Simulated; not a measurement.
# GeH3− (triplet): correlated methods under varied settings at distance Ge1–H4 = 5.865 Å

Aim: run GeH3− (triplet) at one geometry under a spread of methods and options, and see what each costs and gives.

Computed with an electronic-structure code, Gaussian basis. Level: the settings change from run to run.

24 further runs of the same task are left out: 8 for a known fault of the program, 1 for a mislabelled method, 13 that didn't finish, 2 set aside as unsound or not needed.

## 1. The system

The geometry derives from a PBE0/def2-TZVPD stationary point (not a proven minimum). One bond is set to the value named and the two fragments are kept rigid. No spin-orbit coupling is included. The filled d shell of Ge may be among the frozen orbitals whatever the setting's name suggests; the logs give the count.

4 atoms, charge -1, spin multiplicity 3.

Atoms are counted from 1 here; the program's logs count them from 0.

Bond lengths: Ge1–H2 1.687 Å, Ge1–H3 1.687 Å. Angles: H2–Ge1–H3 120.0°.

## 2. BCCD on UHF/aug-cc-pVDZ

Contents of in.yaml:

```yaml
crystal:
  periodic: [false, false, false]
  atoms:
    - {symbol: Ge, position_ang: [0.026493, 0.048953, 0.000178]}
    - {symbol: H, position_ang: [1.712398, 0.095440, -0.006322]}
    - {symbol: H, position_ang: [-0.856686, 1.485732, 0.012078]}
    - {symbol: H, position_ang: [-2.764986, -5.109101, -0.018600]}
basis:
  gaussian: {orbitals: aug-cc-pVDZ}
total_charge: -1
magnetization: {spin_polarized: true, initial_magnetization: 2}
correlation: {method: bccd, electrons: outside_noble_gas, diis_vectors: 12}
```

Started as:

```console
dft run in.yaml --threads 1 --pin off --events-out ev --progress --plain --max-ram 2393MiB
```

What it wrote, cut to the lines that bear on the results:

```text
Functional definition: HF
  name "HF"
  cite "Fock, Z. Phys. 61, 126 (1930) doi:10.1007/BF01340294"
  parent pbe
[...]
659 factors; integrals over basis functions are off by at most 7.7e-4 eV
[...]
mean field -56516.65550399 eV, -2076.9487814066 hartree, gradient 2.7e-6 eV, S^2 2.018203; 27 other end points of the search recorded, 0 dependent functions left out
determinant -56516.65550399 eV, -2076.9487814066 hartree, with singles and doubles -56520.16042866 eV, -2077.0775850126 hartree
determinant -56515.53247570 eV, -2076.9075108781 hartree, with singles and doubles -56519.23206223 eV, -2077.0434681754 hartree
determinant -56515.51941945 eV, -2076.9070310700 hartree, with singles and doubles -56519.25933573 eV, -2077.0444704583 hartree
determinant -56515.43459472 eV, -2076.9039138187 hartree, with singles and doubles -56519.16023779 eV, -2077.0408286761 hartree
determinant -56515.04751928 eV, -2076.8896890586 hartree, with singles and doubles -56518.56921412 eV, -2077.0191089567 hartree
determinant -56514.79292808 eV, -2076.8803330044 hartree, with singles and doubles -56518.27589548 eV, -2077.0083296957 hartree
determinant -56514.48640796 eV, -2076.8690685978 hartree, with singles and doubles -56517.50349040 eV, -2076.9799443324 hartree
determinant -56514.25536044 eV, -2076.8605777579 hartree, with singles and doubles -56517.60588930 eV, -2076.9837074225 hartree
[...]
determinant -56514.15468362 eV, -2076.8568779532 hartree, with singles and doubles -56516.98332695 eV, -2076.9608286782 hartree
determinant -56514.15075290 eV, -2076.8567335017 hartree, with singles and doubles -56517.26353023 eV, -2076.9711259589 hartree
determinant -56514.12748905 eV, -2076.8558785713 hartree, with singles and doubles -56517.29656201 eV, -2076.9723398544 hartree
determinant -56513.92645104 eV, -2076.8484905607 hartree, with singles and doubles -56517.29155778 eV, -2076.9721559522 hartree
determinant -56513.81035974 eV, -2076.8442242841 hartree, with singles and doubles -56516.57249764 eV, -2076.9457309794 hartree
determinant -56513.65045830 eV, -2076.8383480144 hartree, with singles and doubles -56516.64200482 eV, -2076.9482853214 hartree
determinant -56513.61545300 eV, -2076.8370615934 hartree, with singles and doubles -56517.07141472 eV, -2076.9640658439 hartree
determinant -56513.59234123 eV, -2076.8362122514 hartree, with singles and doubles -56516.59790022 eV, -2076.9466645072 hartree
determinant -56513.50696319 eV, -2076.8330746665 hartree, with singles and doubles -56516.89615241 eV, -2076.9576250729 hartree
14 core orbitals not correlated: weight in the atoms' cores, before any rotation towards them, 1.000 or more for the frozen orbitals, at most 0.000 for the correlated occupied ones
reference -56516.65550399 eV, -2076.9487814066 hartree; 5, 3 occupied and 44, 46 virtual orbitals, 659 factors
second order -2.76154580 eV of doubles, -0.00000000 eV of singles
cycle   1  -3.48086355 eV  change    4.1e-3 eV  update   3.1e-3
[...]
cycle  11  -3.48001269 eV  change   -1.5e-6 eV  update   8.1e-6
Total energy: -56520.13551668 eV, -2077.0766695141 hartree
```

Wall time 24 s (1 thread of Arm Neoverse V2, shared host).

From the report: ⟨S²⟩ of the determinant 2.018 (pure triplet: 2.00); correlation -3.4800 eV; largest double amplitude 0.04.

## 3. MP2 on ROHF/6-31G*

Edit in.yaml of step 2 so:

```diff
@@ -8,5 +8,5 @@
 basis:
-  gaussian: {orbitals: aug-cc-pVDZ}
+  gaussian: {orbitals: "6-31G*", point_charges: [{charge: 1.00, position_ang: [6.165, -0.425, -0.479]}]}
 total_charge: -1
-magnetization: {spin_polarized: true, initial_magnetization: 2}
-correlation: {method: bccd, electrons: outside_noble_gas, diis_vectors: 12}
+magnetization: {spin_polarized: false, initial_magnetization: 2}
+correlation: {method: mp2, electrons: outside_noble_gas}
```

The command is unchanged.

What it wrote, cut to the lines that bear on the results:

```text
Functional definition: HF
  name "HF"
  cite "Fock, Z. Phys. 61, 126 (1930) doi:10.1007/BF01340294"
  parent pbe
[...]
406 factors; integrals over basis functions are off by at most 5.8e-4 eV
[...]
mean field -56511.60851917 eV, -2076.7633081353 hartree, gradient 1.4e-6 eV, S^2 2.000000; 3 other end points of the search recorded, 0 dependent functions left out
[...]
14 core orbitals not correlated: weight in the atoms' cores, before any rotation towards them, 1.000 or more for the frozen orbitals, at most 0.000 for the correlated occupied ones
reference -56511.60851917 eV, -2076.7633081353 hartree; 5, 3 occupied and 22, 24 virtual orbitals, 406 factors
second order -2.09860347 eV of doubles, -0.04865521 eV of singles
Total energy: -56513.75577784 eV, -2076.8422184362 hartree
```

It took 0.78 s on 1 thread of Arm Neoverse V2, shared host.

## 4. BCCD on ROHF/aug-cc-pVDZ

Edit in.yaml of step 3 so:

```diff
@@ -8,5 +8,6 @@
 basis:
-  gaussian: {orbitals: "6-31G*", point_charges: [{charge: 1.00, position_ang: [6.165, -0.425, -0.479]}]}
+  gaussian: {orbitals: aug-cc-pVDZ}
 total_charge: -1
 magnetization: {spin_polarized: false, initial_magnetization: 2}
-correlation: {method: mp2, electrons: outside_noble_gas}
+hamiltonian: {pseudopotentials: {relativity: scalar}}
+correlation: {method: bccd, electrons: outside_noble_gas}
```

The command is unchanged.

What it wrote, cut to the lines that bear on the results:

```text
Functional definition: HF
  name "HF"
  cite "Fock, Z. Phys. 61, 126 (1930) doi:10.1007/BF01340294"
  parent pbe
[...]
661 factors; integrals over basis functions are off by at most 7.7e-4 eV
[...]
mean field -56982.29833707 eV, -2094.0608398984 hartree, gradient 5.0e-6 eV, S^2 2.000000; 19 other end points of the search recorded, 0 dependent functions left out
[...]
determinant -56982.29833707 eV, -2094.0608398984 hartree, with singles and doubles -56985.89757475 eV, -2094.1931094433 hartree
determinant -56981.14751085 eV, -2094.0185478148 hartree, with singles and doubles -56984.95894602 eV, -2094.1586154736 hartree
determinant -56980.96064615 eV, -2094.0116806638 hartree, with singles and doubles -56985.20682733 eV, -2094.1677249438 hartree
determinant -56980.55053948 eV, -2093.9966095214 hartree, with singles and doubles -56984.05016673 eV, -2094.1252184508 hartree
[...]
determinant -56980.54518875 eV, -2093.9964128858 hartree, with singles and doubles -56984.23654529 eV, -2094.1320677364 hartree
determinant -56980.00621727 eV, -2093.9766060492 hartree, with singles and doubles -56983.34520996 eV, -2094.0993117673 hartree
determinant -56979.67472350 eV, -2093.9644238779 hartree, with singles and doubles -56983.05270520 eV, -2094.0885624158 hartree
determinant -56979.35903844 eV, -2093.9528226661 hartree, with singles and doubles -56982.82522827 eV, -2094.0802027926 hartree
14 core orbitals not correlated: weight in the atoms' cores, before any rotation towards them, 1.000 or more for the frozen orbitals, at most 0.000 for the correlated occupied ones
reference -56982.29833707 eV, -2094.0608398984 hartree; 5, 3 occupied and 44, 46 virtual orbitals, 661 factors
second order -2.82720854 eV of doubles, -0.04774317 eV of singles
cycle   1  -3.57715319 eV  change    1.5e-3 eV  update   3.0e-3
[...]
cycle  11  -3.57604614 eV  change   -7.9e-8 eV  update   8.0e-6
Total energy: -56985.87438322 eV, -2094.1922571703 hartree
Relativity: scalar
```

Run time: 16 s. Hardware: 1 thread of Arm Neoverse V2, shared host.

From the report: correlation -3.5760 eV; largest double amplitude 0.04.

## 5. CCSDT on ROHF/def2-mTZVP

Edit in.yaml of step 4 so:

```diff
@@ -8,6 +8,7 @@
 basis:
-  gaussian: {orbitals: aug-cc-pVDZ}
+  gaussian: {orbitals: def2-mTZVP}
 total_charge: -1
 magnetization: {spin_polarized: false, initial_magnetization: 2}
-hamiltonian: {pseudopotentials: {relativity: scalar}}
-correlation: {method: bccd, electrons: outside_noble_gas}
+correlation: {method: ccsdt, electrons: outside_noble_gas}
+scf: {omitted_lower_state_checks: [cluster_reference]}
+output: {forces: true}
```

Same command.

What it wrote, cut to the lines that bear on the results:

```text
Functional definition: HF
  name "HF"
  cite "Fock, Z. Phys. 61, 126 (1930) doi:10.1007/BF01340294"
  parent pbe
[...]
683 factors; integrals over basis functions are off by at most 1.4e-7 eV
[...]
mean field -56516.99093893 eV, -2076.9611084135 hartree, gradient 1.3e-6 eV, S^2 2.000000; 5 other end points of the search recorded, 0 dependent functions left out
14 core orbitals not correlated: weight in the atoms' cores, before any rotation towards them, 1.000 or more for the frozen orbitals, at most 0.000 for the correlated occupied ones
reference -56516.99093893 eV, -2076.9611084135 hartree; 5, 3 occupied and 26, 28 virtual orbitals, 683 factors
second order -2.16607362 eV of doubles, -0.05138243 eV of singles
cycle   1  -2.64625939 eV  change   -4.3e-1 eV  update   6.5e-2
[...]
cycle  20  -2.94162118 eV  change    1.2e-7 eV  update   5.8e-7
[...]
Total energy: -56519.93256012 eV, -2077.0692109981 hartree
Atom 0 at     0.026493     0.048953     0.000178 Å, force    -0.713934    -1.319196    -0.004803 eV/Å
Atom 1 at     1.712398     0.095440    -0.006322 Å, force    -0.292009     1.008439     0.007036 eV/Å
Atom 2 at    -0.856686     1.485732     0.012078 Å, force     1.003967     0.307106    -0.002246 eV/Å
Atom 3 at    -2.764986    -5.109101    -0.018600 Å, force     0.001976     0.003651     0.000013 eV/Å
Dipole moment:    -0.081402    -0.150413    -0.000548 e Å
Checks for a lower state left out: cluster_reference
```

It took 25 s on 1 thread of Arm Neoverse V2, shared host; peak memory 0.36 GiB.

From the report: correlation -2.9416 eV; T1 0.019; largest double amplitude 0.07.

## 6. The runs in one table

Where basis and cores are those of an earlier UCCSDT(Q)/aug-cc-pVDZ run (-56520.2812 eV), and the state is the same kind, the miss against it is given.

```
                                     level         correlated  functions  energy (eV)  from UCCSDT(Q) (meV)    time
                   BCCD on UHF/aug-cc-pVDZ  outside noble gas         63  -56520.1355                 145.7    24 s
MP2 on ROHF/6-31G* (beside a point charge)  outside noble gas         41  -56513.7558                        0.78 s
 BCCD on ROHF/aug-cc-pVDZ (relativity set)  outside noble gas         63  -56985.8744                          16 s
                  CCSDT on ROHF/def2-mTZVP  outside noble gas         45  -56519.9326                          25 s
```

## 7. What came out

```
quantity                                               value
    runs                                                   4
quickest  MP2 on ROHF/6-31G* (beside a point charge), 0.78 s
 slowest                      CCSDT on ROHF/def2-mTZVP, 25 s
```

What this shows: Total energies in different bases, with other cores or another treatment of relativity can't be set against each other. CCSDT on ROHF/def2-mTZVP took 31 times as long as MP2 on ROHF/6-31G* (beside a point charge); the jobs differ in more than the method.
